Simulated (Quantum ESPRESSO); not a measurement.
Crystal: ZrB.

```
CELL_PARAMETERS angstrom
0.00000 2.32500 2.32500
2.32500 0.00000 2.32500
2.32500 2.32500 0.00000
ATOMIC_POSITIONS crystal
Zr 0.00000 0.00000 0.00000
B 0.50000 0.50000 0.50000
```

Base run:

- Program: Quantum ESPRESSO 7.5
- Functional: PBEsol
- Potentials or basis: GBRV 1.5 PBEsol
- Cutoff: 612 eV
- Density cutoff: 4898 eV
- k mesh: 10 × 10 × 10
- Occupations: fermi-dirac, width 0.05 eV
- Spin: no spin polarisation
- Hubbard terms: Zr d U = 6 eV

Its results: band gap on the k mesh none (metal or under the smearing width); pressure 41.0 GPa.

Task: The run is repeated on the same cell with these changes: hubbard terms from Zr d U = 6 eV to Zr d U = 5 eV. What comes out?

Result: Band gap on the k mesh none (metal or under the smearing width); pressure 38.6 GPa.

Caveats: the pressure on the cell as given is tens of GPa; U without spin polarisation on a metal has little footing; the U is typed as a test and isn't derived for this compound.

Timing: of two timed runs behind this (PBEsol+U single point; inputs of 2 atoms), the shorter took 11 s of wall time and the longer 12 s, on 2 MPI ranks of Intel Xeon Platinum 8375C (Ice Lake). Launch command: `OMP_NUM_THREADS=1 mpirun -n 2 pw.x -nk 2 -in pw.in > pw.out`. The hosts were shared, so the times are rough.
